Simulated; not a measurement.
**GaNH₃ (doublet): PBE, r2SCAN, PBE0, B3LYP, wB97M-V, B2PLYP, RPA-PBE over vertical spin and charge gaps, cc-pVTZ**

How well do these functionals follow the top wave-function level for GaNH₃ (doublet) over vertical spin and charge gaps?

Method: cc-pVTZ, all electrons in the functionals, frozen cores in the correlation of double hybrids and RPA; program: unnamed code, Gaussian basis.

To be run: PBE, r2SCAN, PBE0, B3LYP, wB97M-V, B2PLYP, RPA-PBE, at charge 0, doublet; charge 0, quartet; charge 1, singlet; charge 1, triplet.

8 further runs of the same task are left out: 3 for a known fault of the program, 5 set aside as unsound or not needed.

### 1 The geometry

The geometry is a PBE0/def2-TZVP stationary point (not a proven minimum). No spin-orbit coupling is included. The filled d shell of Ga may be among the frozen orbitals whatever the setting's name suggests; the logs give the count.

5 atoms, charge 0, spin multiplicity 2.

Atoms are counted from 1 here; the program's logs count them from 0.

Bond lengths: N1–Ga2 1.790 Å, N1–H3 1.006 Å, Ga2–H4 1.556 Å, Ga2–H5 1.556 Å. Angles: Ga2–N1–H3 180.0°, N1–Ga2–H4 115.6°, N1–Ga2–H5 115.6°, H4–Ga2–H5 128.7°.

No dispersion term is added; wB97M-V holds VV10 nonlocal correlation. B3LYP takes the VWN-RPA correlation.

The geometry shown and the zero of energy belong to the point charge 0, doublet. The yardstick, UCCSDT(Q), and other wave-function levels (R restricted, U unrestricted, valence and pair active spaces) come from earlier runs.

### 2 PBE, charge 0, doublet

Input file in.yaml:

```yaml
crystal:
  periodic: [false, false, false]
  atoms:
    - {symbol: N, position_ang: [0.000000, 0.000000, 1.484201]}
    - {symbol: Ga, position_ang: [0.000000, 0.000000, -0.305855]}
    - {symbol: H, position_ang: [0.000000, 0.000000, 2.490372]}
    - {symbol: H, position_ang: [0.000000, 1.403312, -0.979106]}
    - {symbol: H, position_ang: [0.000000, -1.403312, -0.979106]}
basis:
  gaussian: {orbitals: cc-pVTZ}
magnetization: {spin_polarized: true, initial_magnetization: 1}
hamiltonian: {xc: {name: PBE}}
output: {orbitals: {seedname: orbitals}}
```

The run is started by

```console
$ dft run in.yaml --threads 2 --pin off --events-out ev --progress --plain --max-ram 24576MiB --backend cuda --devices 0, --max-vram 18GiB
```

Standard output, cut to the lines that bear on the results:

```text
Functional definition: PBE
  name "PBE"
  cite "Perdew, Burke & Ernzerhof, Phys. Rev. Lett. 77, 3865 (1996) doi:10.1103/PhysRevLett.77.3865"
  parent pbe
[...]
718 factors; their error is unknown
[...]
mean field -53906.14764202 eV, -1981.0143869448 hartree, gradient 1.6e-5 eV, S^2 0.756395; 4 other end points of the search recorded, 0 dependent functions left out
reference -53906.14768167 eV, -1981.0143884020 hartree; 21, 20 occupied and 94, 95 virtual orbitals, 718 factors
Total energy: -53906.14768167 eV, -1981.0143884020 hartree
```

It took 9.5 s on 1 × H100 (card shared with other runs) with 2 threads of AMD EPYC 7R13, shared host; peak host memory 0.77 GiB.

From the report: ⟨S²⟩ of the determinant 0.756 (pure doublet: 0.75).

### 3 PBE, charge 0, quartet

Edit in.yaml of step 2 so:

```diff
@@ -10,3 +10,3 @@
   gaussian: {orbitals: cc-pVTZ}
-magnetization: {spin_polarized: true, initial_magnetization: 1}
+magnetization: {spin_polarized: true, initial_magnetization: 3}
 hamiltonian: {xc: {name: PBE}}
```

The command is unchanged.

Standard output, cut to the lines that bear on the results:

```text
Functional definition: PBE
  name "PBE"
  cite "Perdew, Burke & Ernzerhof, Phys. Rev. Lett. 77, 3865 (1996) doi:10.1103/PhysRevLett.77.3865"
  parent pbe
[...]
718 factors; their error is unknown
[...]
mean field -53902.03792231 eV, -1980.8633575314 hartree, gradient 3.7e-6 eV, S^2 3.757441; 10 other end points of the search recorded, 0 dependent functions left out
reference -53902.03796558 eV, -1980.8633591213 hartree; 22, 19 occupied and 93, 96 virtual orbitals, 718 factors
Total energy: -53902.03796558 eV, -1980.8633591213 hartree
```

Run time: 10 s. Hardware: 1 × H100 (card shared with other runs) with 2 threads of AMD EPYC 7R13, shared host; peak host memory 0.78 GiB.

From the report: ⟨S²⟩ of the determinant 3.757 (pure quartet: 3.75).

From charge 0, doublet: +94.8 kcal/mol.

### 4 PBE, charge 1, singlet

Edit in.yaml of step 3 so:

```diff
@@ -10,3 +10,4 @@
   gaussian: {orbitals: cc-pVTZ}
-magnetization: {spin_polarized: true, initial_magnetization: 3}
+total_charge: 1
+magnetization: {spin_polarized: true, initial_magnetization: 0}
 hamiltonian: {xc: {name: PBE}}
```

The run is started by

```console
$ dft run in.yaml --threads 1 --pin off --events-out ev --progress --plain --max-ram 4096MiB --backend cpu
```

Standard output, cut to the lines that bear on the results:

```text
Functional definition: PBE
  name "PBE"
  cite "Perdew, Burke & Ernzerhof, Phys. Rev. Lett. 77, 3865 (1996) doi:10.1103/PhysRevLett.77.3865"
  parent pbe
[...]
718 factors; their error is unknown
[...]
mean field -53896.54508834 eV, -1980.6614996060 hartree, gradient 2.8e-6 eV, S^2 0.830298; 13 other end points of the search recorded, 0 dependent functions left out
reference -53896.54512857 eV, -1980.6615010845 hartree; 20, 20 occupied and 95, 95 virtual orbitals, 718 factors
Total energy: -53896.54512857 eV, -1980.6615010845 hartree
```

Wall time 17 s (1 thread of AMD EPYC 7R13, shared host); peak memory 0.25 GiB.

From the report: ⟨S²⟩ of the determinant 0.830 (pure singlet: 0.00). The determinant is far from a pure spin state, so its energy mixes those of several spin states (harmless only where they are near-degenerate, as at dissociation).

From charge 0, doublet: +221.4 kcal/mol.

### 5 PBE, charge 1, triplet

Edit in.yaml of step 4 so:

```diff
@@ -11,3 +11,3 @@
 total_charge: 1
-magnetization: {spin_polarized: true, initial_magnetization: 0}
+magnetization: {spin_polarized: true, initial_magnetization: 2}
 hamiltonian: {xc: {name: PBE}}
```

The run is started by

```console
$ dft run in.yaml --threads 2 --pin off --events-out ev --progress --plain --max-ram 24576MiB --backend cuda --devices 0, --max-vram 18GiB
```

Standard output, cut to the lines that bear on the results:

```text
Functional definition: PBE
  name "PBE"
  cite "Perdew, Burke & Ernzerhof, Phys. Rev. Lett. 77, 3865 (1996) doi:10.1103/PhysRevLett.77.3865"
  parent pbe
[...]
718 factors; their error is unknown
[...]
mean field -53896.79801092 eV, -1980.6707943395 hartree, gradient 4.0e-5 eV, S^2 2.007681; 6 other end points of the search recorded, 0 dependent functions left out
reference -53896.79805062 eV, -1980.6707957983 hartree; 21, 19 occupied and 94, 96 virtual orbitals, 718 factors
Total energy: -53896.79805062 eV, -1980.6707957983 hartree
```

Run time: 3.1 s. Hardware: 1 × H100 (card shared with other runs) with 2 threads of AMD EPYC 7R13, shared host; peak host memory 0.77 GiB.

From the report: ⟨S²⟩ of the determinant 2.008 (pure triplet: 2.00).

From charge 0, doublet: +215.6 kcal/mol.

### 6 r2SCAN, charge 0, doublet

Edit in.yaml of step 5 so:

```diff
@@ -10,5 +10,3 @@
   gaussian: {orbitals: cc-pVTZ}
-total_charge: 1
-magnetization: {spin_polarized: true, initial_magnetization: 2}
-hamiltonian: {xc: {name: PBE}}
-output: {orbitals: {seedname: orbitals}}
+magnetization: {spin_polarized: true, initial_magnetization: 1}
+hamiltonian: {xc: {name: r2SCAN}}
```

Launched as before.

Standard output, cut to the lines that bear on the results:

```text
Functional definition: r2SCAN
  name "r2SCAN"
  cite "Furness, Kaplan, Ning, Perdew & Sun, J. Phys. Chem. Lett. 11, 8208 (2020) doi:10.1021/acs.jpclett.0c02405"
  cite "Furness, Kaplan, Ning, Perdew & Sun, J. Phys. Chem. Lett. 11, 9248 (2020) doi:10.1021/acs.jpclett.0c03077"
  parent r2scan
[...]
718 factors; their error is unknown
[...]
mean field -53915.04363310 eV, -1981.3413085872 hartree, gradient 2.2e-5 eV, S^2 0.760551; 1 other end points of the search recorded, 0 dependent functions left out
reference -53915.04364922 eV, -1981.3413091795 hartree; 21, 20 occupied and 94, 95 virtual orbitals, 718 factors
Total energy: -53915.04364922 eV, -1981.3413091795 hartree
```

It took 8.5 s on 1 × H100 (card shared with other runs) with 2 threads of AMD EPYC 7R13, shared host; peak host memory 0.79 GiB.

From the report: ⟨S²⟩ of the determinant 0.761 (pure doublet: 0.75).

### 7 r2SCAN, charge 0, quartet

Edit in.yaml of step 6 so:

```diff
@@ -10,3 +10,4 @@
   gaussian: {orbitals: cc-pVTZ}
-magnetization: {spin_polarized: true, initial_magnetization: 1}
+magnetization: {spin_polarized: true, initial_magnetization: 3}
 hamiltonian: {xc: {name: r2SCAN}}
+output: {forces: true}
```

Same command.

Standard output:

```text
Functional definition: r2SCAN
  name "r2SCAN"
  cite "Furness, Kaplan, Ning, Perdew & Sun, J. Phys. Chem. Lett. 11, 8208 (2020) doi:10.1021/acs.jpclett.0c02405"
  cite "Furness, Kaplan, Ning, Perdew & Sun, J. Phys. Chem. Lett. 11, 9248 (2020) doi:10.1021/acs.jpclett.0c03077"
  parent r2scan
  parameter k0 = 0.174
  parameter k1 = 0.065
  parameter a1 = 4.9479
  exchange = r2scan_x(k0 = k0, k1 = k1, a1 = a1)
  correlation = r2scan_c
718 factors; their error is unknown
mean field evaluation 1: about -53908.6022 eV, gradient 2.6e1 eV
mean field evaluation 2: about -53905.5398 eV, gradient 3.6e1 eV
mean field evaluation 4: about -53910.8066 eV, gradient 5.5e0 eV
mean field evaluation 8: about -53910.9926 eV, gradient 1.6e-1 eV
mean field evaluation 16: about -53910.9815 eV, gradient 7.0e-5 eV
mean field evaluation 32: about -53910.9331 eV, gradient 2.8e0 eV
mean field -53910.98145110 eV, -1981.1920261521 hartree, gradient 6.9e-5 eV, S^2 3.766344; 4 other end points of the search recorded, 0 dependent functions left out
the calculation of the forces begins
reference -53910.98146799 eV, -1981.1920267729 hartree; 22, 19 occupied and 93, 96 virtual orbitals, 718 factors
Total energy: -53910.98146799 eV, -1981.1920267729 hartree
Atom 0 at     0.000000     0.000000     1.484201 Å, force     0.000000    -0.000000     2.724874 eV/Å
Atom 1 at     0.000000     0.000000    -0.305855 Å, force    -0.000000     0.000000    -3.577300 eV/Å
Atom 2 at     0.000000     0.000000     2.490372 Å, force    -0.000000     0.000000     0.520528 eV/Å
Atom 3 at     0.000000     1.403312    -0.979106 Å, force     0.000000    -0.076453     0.165949 eV/Å
Atom 4 at     0.000000    -1.403312    -0.979106 Å, force     0.000000     0.076453     0.165949 eV/Å
Dipole moment:    -0.000000    -0.000000     0.834162 e Å
```

Wall time 11 s (1 × H100 (card shared with other runs) with 2 threads of AMD EPYC 7R13, shared host); peak host memory 0.8 GiB.

From the report: ⟨S²⟩ of the determinant 3.766 (pure quartet: 3.75).

From charge 0, doublet: +93.7 kcal/mol.

### 8 r2SCAN, charge 1, singlet

Edit in.yaml of step 7 so:

```diff
@@ -10,3 +10,4 @@
   gaussian: {orbitals: cc-pVTZ}
-magnetization: {spin_polarized: true, initial_magnetization: 3}
+total_charge: 1
+magnetization: {spin_polarized: true, initial_magnetization: 0}
 hamiltonian: {xc: {name: r2SCAN}}
```

The run is started by

```console
$ dft run in.yaml --threads 1 --pin off --events-out ev --progress --plain --max-ram 4096MiB --backend cpu
```

Standard output:

```text
Functional definition: r2SCAN
  name "r2SCAN"
  cite "Furness, Kaplan, Ning, Perdew & Sun, J. Phys. Chem. Lett. 11, 8208 (2020) doi:10.1021/acs.jpclett.0c02405"
  cite "Furness, Kaplan, Ning, Perdew & Sun, J. Phys. Chem. Lett. 11, 9248 (2020) doi:10.1021/acs.jpclett.0c03077"
  parent r2scan
  parameter k0 = 0.174
  parameter k1 = 0.065
  parameter a1 = 4.9479
  exchange = r2scan_x(k0 = k0, k1 = k1, a1 = a1)
  correlation = r2scan_c
718 factors; their error is unknown
mean field evaluation 1: about -53863.2543 eV, gradient 8.8e1 eV
mean field evaluation 2: about -53607.0237 eV, gradient 1.4e2 eV
mean field evaluation 4: about -53895.2792 eV, gradient 3.5e1 eV
mean field evaluation 8: about -53904.5834 eV, gradient 1.0e0 eV
mean field evaluation 16: about -53904.5784 eV, gradient 2.5e-4 eV
mean field evaluation 32: about -53905.3754 eV, gradient 1.2e-5 eV
mean field evaluation 64: about -53905.3035 eV, gradient 1.9e-3 eV
mean field evaluation 96: about -53905.3035 eV, gradient 2.6e-6 eV
mean field -53905.37543425 eV, -1980.9860088331 hartree, gradient 8.6e-6 eV, S^2 0.911059; 12 other end points of the search recorded, 0 dependent functions left out
the calculation of the forces begins
reference -53905.37544907 eV, -1980.9860093775 hartree; 20, 20 occupied and 95, 95 virtual orbitals, 718 factors
Total energy: -53905.37544907 eV, -1980.9860093775 hartree
Atom 0 at     0.000000     0.000000     1.484201 Å, force     0.000000    -0.000000     0.857775 eV/Å
Atom 1 at     0.000000     0.000000    -0.305855 Å, force    -0.000000     0.000000    -2.111200 eV/Å
Atom 2 at     0.000000     0.000000     2.490372 Å, force    -0.000000     0.000000     0.822946 eV/Å
Atom 3 at     0.000000     1.403312    -0.979106 Å, force    -0.000000    -0.063329     0.215240 eV/Å
Atom 4 at     0.000000    -1.403312    -0.979106 Å, force     0.000000     0.063329     0.215240 eV/Å
Dipole moment:    -0.000000    -0.000000     0.531678 e Å
```

It took 40 s on 1 thread of AMD EPYC 7R13, shared host; peak memory 0.29 GiB.

From the report: ⟨S²⟩ of the determinant 0.911 (pure singlet: 0.00). The determinant is far from a pure spin state, so its energy mixes those of several spin states (harmless only where they are near-degenerate, as at dissociation).

From charge 0, doublet: +223.0 kcal/mol.

### 9 r2SCAN, charge 1, triplet

Edit in.yaml of step 8 so:

```diff
@@ -11,3 +11,3 @@
 total_charge: 1
-magnetization: {spin_polarized: true, initial_magnetization: 0}
+magnetization: {spin_polarized: true, initial_magnetization: 2}
 hamiltonian: {xc: {name: r2SCAN}}
```

The run is started by

```console
$ dft run in.yaml --threads 2 --pin off --events-out ev --progress --plain --max-ram 24576MiB --backend cuda --devices 0, --max-vram 18GiB
```

Standard output:

```text
Functional definition: r2SCAN
  name "r2SCAN"
  cite "Furness, Kaplan, Ning, Perdew & Sun, J. Phys. Chem. Lett. 11, 8208 (2020) doi:10.1021/acs.jpclett.0c02405"
  cite "Furness, Kaplan, Ning, Perdew & Sun, J. Phys. Chem. Lett. 11, 9248 (2020) doi:10.1021/acs.jpclett.0c03077"
  parent r2scan
  parameter k0 = 0.174
  parameter k1 = 0.065
  parameter a1 = 4.9479
  exchange = r2scan_x(k0 = k0, k1 = k1, a1 = a1)
  correlation = r2scan_c
718 factors; their error is unknown
mean field evaluation 1: about -53863.8680 eV, gradient 8.8e1 eV
mean field evaluation 2: about -53651.6044 eV, gradient 1.4e2 eV
mean field evaluation 4: about -53891.3186 eV, gradient 4.4e1 eV
mean field evaluation 8: about -53905.7188 eV, gradient 1.2e0 eV
mean field evaluation 16: about -53905.7107 eV, gradient 1.3e-3 eV
mean field evaluation 32: about -53902.5237 eV, gradient 8.1e-1 eV
mean field -53905.71067463 eV, -1980.9983286896 hartree, gradient 5.3e-5 eV, S^2 2.015442; 2 other end points of the search recorded, 0 dependent functions left out
the calculation of the forces begins
reference -53905.71068895 eV, -1980.9983292157 hartree; 21, 19 occupied and 94, 96 virtual orbitals, 718 factors
Total energy: -53905.71068895 eV, -1980.9983292157 hartree
Atom 0 at     0.000000     0.000000     1.484201 Å, force     0.000000    -0.000000     1.658046 eV/Å
Atom 1 at     0.000000     0.000000    -0.305855 Å, force    -0.000000     0.000000    -3.026592 eV/Å
Atom 2 at     0.000000     0.000000     2.490372 Å, force    -0.000000     0.000000     0.890429 eV/Å
Atom 3 at     0.000000     1.403312    -0.979106 Å, force     0.000000    -0.070816     0.239058 eV/Å
Atom 4 at     0.000000    -1.403312    -0.979106 Å, force    -0.000000     0.070816     0.239058 eV/Å
Dipole moment:    -0.000000    -0.000000     0.621374 e Å
```

Run time: 7.5 s. Hardware: 1 × H100 (card shared with other runs) with 2 threads of AMD EPYC 7R13, shared host; peak host memory 0.8 GiB.

From the report: ⟨S²⟩ of the determinant 2.015 (pure triplet: 2.00).

From charge 0, doublet: +215.2 kcal/mol.

### 10 PBE0, charge 0, doublet

Edit in.yaml of step 9 so:

```diff
@@ -10,5 +10,4 @@
   gaussian: {orbitals: cc-pVTZ}
-total_charge: 1
-magnetization: {spin_polarized: true, initial_magnetization: 2}
-hamiltonian: {xc: {name: r2SCAN}}
-output: {forces: true}
+magnetization: {spin_polarized: true, initial_magnetization: 1}
+hamiltonian: {xc: {name: PBE0}}
+output: {orbitals: {seedname: orbitals}}
```

Same command.

Standard output, cut to the lines that bear on the results:

```text
Functional definition: PBE0
  name "PBE0"
  cite "Adamo & Barone, J. Chem. Phys. 110, 6158 (1999) doi:10.1063/1.478522"
  cite "Perdew, Burke & Ernzerhof, Phys. Rev. Lett. 77, 3865 (1996) doi:10.1103/PhysRevLett.77.3865"
  parent pbe
[...]
758 factors; their error is unknown
[...]
mean field -53907.37966554 eV, -1981.0596629745 hartree, gradient 3.5e-5 eV, S^2 0.757953; 1 other end points of the search recorded, 0 dependent functions left out
reference -53907.37969604 eV, -1981.0596640953 hartree; 21, 20 occupied and 94, 95 virtual orbitals, 758 factors
Total energy: -53907.37969604 eV, -1981.0596640953 hartree
```

Run time: 16 s. Hardware: 1 × H100 (card shared with other runs) with 2 threads of AMD EPYC 7R13, shared host; peak host memory 0.79 GiB.

From the report: ⟨S²⟩ of the determinant 0.758 (pure doublet: 0.75).

### 11 PBE0, charge 0, quartet

Edit in.yaml of step 10 so:

```diff
@@ -10,4 +10,4 @@
   gaussian: {orbitals: cc-pVTZ}
-magnetization: {spin_polarized: true, initial_magnetization: 1}
+magnetization: {spin_polarized: true, initial_magnetization: 3}
 hamiltonian: {xc: {name: PBE0}}
-output: {orbitals: {seedname: orbitals}}
+output: {forces: true, orbitals: {seedname: orbitals}}
```

The command is unchanged.

Standard output, cut to the lines that bear on the results:

```text
Functional definition: PBE0
  name "PBE0"
  cite "Adamo & Barone, J. Chem. Phys. 110, 6158 (1999) doi:10.1063/1.478522"
  cite "Perdew, Burke & Ernzerhof, Phys. Rev. Lett. 77, 3865 (1996) doi:10.1103/PhysRevLett.77.3865"
  parent pbe
[...]
758 factors; their error is unknown
[...]
mean field -53903.18360202 eV, -1980.9054604843 hartree, gradient 4.6e-5 eV, S^2 3.762553; 1 other end points of the search recorded, 0 dependent functions left out
[...]
Atom 1 at     0.000000     0.000000    -0.305855 Å, force    -0.000000     0.000000    -3.976267 eV/Å
Atom 2 at     0.000000     0.000000     2.490372 Å, force     0.000000    -0.000000     0.510583 eV/Å
Atom 3 at     0.000000     1.403312    -0.979106 Å, force     0.000000     0.019618     0.203691 eV/Å
Atom 4 at     0.000000    -1.403312    -0.979106 Å, force     0.000000    -0.019618     0.203691 eV/Å
Dipole moment:    -0.000000    -0.000000     0.904895 e Å
```

Wall time 5.5 s (1 × H100 (card shared with other runs) with 2 threads of AMD EPYC 7R13, shared host); peak host memory 0.79 GiB.

From the report: ⟨S²⟩ of the determinant 3.763 (pure quartet: 3.75).

From charge 0, doublet: +96.8 kcal/mol.

Orbitals, density, ELF and potential are computed afterwards from the orbital file.

Frontier orbitals at PBE0/cc-pVTZ (alpha spin), with the share of their density that lies nearest to each atom:

```
orbital  energy (eV)                                    lies on
 HOMO-1        -8.73    H4, H5 about 42 % each; Ga2 9 %; N1 7 %
   HOMO        -3.14  Ga2 51 %; H4, H5 about 19 % each; N1 11 %
   LUMO        -0.49                 H3 41 %; N1 21 %; Ga2 17 %
```

ELF in a plane through or near 5 of the atoms.

Ten even steps from '0' (0.00) to '9' (1.00):
```
0000000000000000000000000000
0000000000000000000000000000
0000000001110000000000000000
0000000257874100000000000000
0000002899998500000000000000
0000004999999610000000000000
0000015999999610121000000000
0000003899984323654322100000
0000001565322137877776410000
0000000121377537427999730000
0000000121377537427999730000
0000001565322137877776410000
0000003899984323654322100000
0000015999999610121000000000
0000004999999610000000000000
0000002899998500000000000000
0000000257874100000000000000
0000000001110000000000000000
0000000000000000000000000000
0000000000000000000000000000
```
The map spans 9.5 Å across and 8.0 Å up, centred on the molecule. Atoms in the plane (x, y in Å): N1 (1.1, 0.0), Ga2 (-0.6, 0.0), H3 (2.1, 0.0), H4 (-1.3, 1.4), H5 (-1.3, -1.4).

log10 of the density (e/Å³) in the same plane.

Ten even steps from ' ' (-4.0) to '@' (1.8):
```
                                                        
                ..........                              
            ....::::::::::....                          
          ....::----------::::....                      
        ..::::--==========----::::::....                
        ..::--====++++++====------::::::....            
        ..::--==++******++++========------::..          
        ::::--==++********++++++++++++====--::::        
        ::::--==++****####**************++==--::..      
        ..::--==++**##@@@@%%**##%%%%####**++==--..      
        ..::--==++**##@@@@%%**##%%%%####**++==--..      
        ::::--==++****####**************++==--::..      
        ::::--==++********++++++++++++====--::::        
        ..::--==++******++++========------::....        
        ..::--====++++++====------::::::....            
        ..::::--==========----::::::....                
          ....::----------::::....                      
            ....::::::::::....                          
                ..........                              
                                                        
```
The map spans 9.5 Å across and 8.0 Å up, centred on the molecule. Atoms in the plane (x, y in Å): N1 (1.1, 0.0), Ga2 (-0.6, 0.0), H3 (2.1, 0.0), H4 (-1.3, 1.4), H5 (-1.3, -1.4).

On the surface of density 0.002 e/bohr³ the electrostatic potential runs from -0.98 V near Ga2 to 3.35 V near H3.

The spin density lies nearest to N1 58 %; Ga2 18 %; H4, H5 about 10 % each.

(Continued in part 2 of 3.)
